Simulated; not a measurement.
# GaN2H (singlet): trial inputs and their diagnosis

3 inputs are run for GaN2H (singlet) as typed; the log has to tell whether the result can be used and what must change.

The runs use an electronic-structure code, Gaussian basis; the settings change from run to run.

34 further runs of the same task are left out: 4 for a known fault of the program, 11 that didn't finish, 19 set aside as unsound or not needed.

## (1) The system

The geometry is a PBE0/def2-TZVP stationary point (not a proven minimum) of the parent state, kept for this charge and spin. No spin-orbit coupling is included. The filled d shell of Ga may be among the frozen orbitals whatever the setting's name suggests; the logs give the count.

4 atoms, charge 0, spin multiplicity 1.

Atoms are counted from 1 here; the program's logs count them from 0.

Bond lengths: Ga1–N2 1.931 Å, N2–N3 1.221 Å, N3–H4 1.025 Å. Angles: Ga1–N2–N3 159.6°, N2–N3–H4 120.5°.

## (2) Try 1

The input, in.yaml:

```yaml
crystal:
  periodic: [false, false, false]
  atoms:
    - {symbol: Ga, position_ang: [0.000012, -0.128408, 2.216041]}
    - {symbol: N, position_ang: [0.000052, 0.027110, 0.291499]}
    - {symbol: N, position_ang: [0.000009, -0.304058, -0.883846]}
    - {symbol: H, position_ang: [-0.000074, 0.405356, -1.623694]}
basis:
  gaussian: {orbitals: def2-SVP}
correlation: {active_space: {window: {electrons: 2, orbitals: 2}}}
scf: {lower_state_search: off}
magnetization: {spin_polarized: true, initial_magnetization: 0}
```

Started as:

```
$ dft run in.yaml --threads 1 --pin off --events-out ev --progress --plain --max-ram 2393MiB
```

The program printed:

```text
Error: invalid value for `correlation.active_space`: it starts from restricted Hartree–Fock orbitals; set hamiltonian.xc: hf without magnetization.spin_polarized
```

Run time: 0.03 s. Hardware: 1 thread of Arm Neoverse V2, shared host.

Diagnosis: The run was refused. An active space is asked on unrestricted orbitals. To mend it, drop spin_polarized: true.

## (3) Try 2

The input, in.yaml:

```yaml
crystal:
  periodic: [false, false, false]
  atoms:
    - {symbol: Ga, position_ang: [0.000012, -0.128408, 2.216041]}
    - {symbol: N, position_ang: [0.000052, 0.027110, 0.291499]}
    - {symbol: N, position_ang: [0.000009, -0.304058, -0.883846]}
    - {symbol: H, position_ang: [-0.000074, 0.405356, -1.623694]}
basis:
  gaussian: {orbitals: cc-pVDZ}
correlation: {active_space: {window: {electrons: 2, orbitals: 2}, places: [1, 2]}}
accuracy: high
```

Same command.

The program printed:

```text
Error: invalid value for `correlation.active_space`: name one of window, places and ras
```

Wall time 0.03 s (1 thread of Arm Neoverse V2, shared host).

**Diagnosis.** The run was refused. The active space is defined twice. Fix: keep one definition.

## (4) Try 3

The input, in.yaml:

```yaml
crystal:
  periodic: [false, false, false]
  atoms:
    - {symbol: Ga, position_ang: [0.000012, -0.128408, 2.216041]}
    - {symbol: N, position_ang: [0.000052, 0.027110, 0.291499]}
    - {symbol: N, position_ang: [0.000009, -0.304058, -0.883846]}
    - {symbol: H, position_ang: [-0.000074, 0.405356, -1.623694]}
basis:
  gaussian: {orbitals: 6-31G}
correlation: {active_space: {window: {electrons: 2, orbitals: 2}, states: [{multiplicity: 1, irrep: 12, weights: [1]}]}}
accuracy: high
```

Launched as before.

The program printed:

```text
Functional definition: HF
  name "HF"
  cite "Fock, Z. Phys. 61, 126 (1930) doi:10.1007/BF01340294"
  parent pbe
  exchange = exact_x
  correlation = 0
935 factors; integrals over basis functions are off by at most 1.6e-8 eV
mean field evaluation 1: about -55299.9488 eV, gradient 2.0e1 eV
mean field evaluation 2: about -55300.0365 eV, gradient 2.0e1 eV
mean field evaluation 4: about -55301.1848 eV, gradient 2.8e0 eV
mean field evaluation 8: about -55301.2148 eV, gradient 1.3e-3 eV
mean field evaluation 16: about -55276.6453 eV, gradient 3.8e1 eV
mean field evaluation 32: about -55298.7636 eV, gradient 3.9e0 eV
mean field -55301.21476979 eV, -2032.2821582800 hartree, gradient 2.2e-8 eV, S^2 0.000000; 3 other end points of the search recorded, 0 dependent functions left out
reference -55301.21476979 eV, -2032.2821582800 hartree; 23, 23 occupied and 26, 26 virtual orbitals, 935 factors
WARN: the results are in doubt because the irreps are read in a subgroup of a group that the atoms nearly have; a symmetry tolerance of 3.5e-3 Å or symmetric places take that group, and one of 5.3e-6 Å keeps this one
Error: the irrep 12 is not accepted for these orbitals, which take A, or 1 to 1
```

It took 0.96 s on 1 thread of Arm Neoverse V2, shared host.

Diagnosis: The run stopped with an error. The symmetry label isn't in the molecule's group. Cure: name an irrep that the log lists.

## (5) How the runs ended

| try | level | ended | cause | time |
| --- | --- | --- | --- | --- |
| 1 | CASSCF(2,2)/def2-SVP | refused | an active space is asked on unrestricted orbitals | 0.03 s |
| 2 | CASSCF(2,2)/cc-pVDZ | refused | the active space is defined twice | 0.03 s |
| 3 | CASSCF(2,2)/6-31G | stopped by an error | the symmetry label isn't in the molecule's group | 0.96 s |

2 refused, 1 stopped by an error.
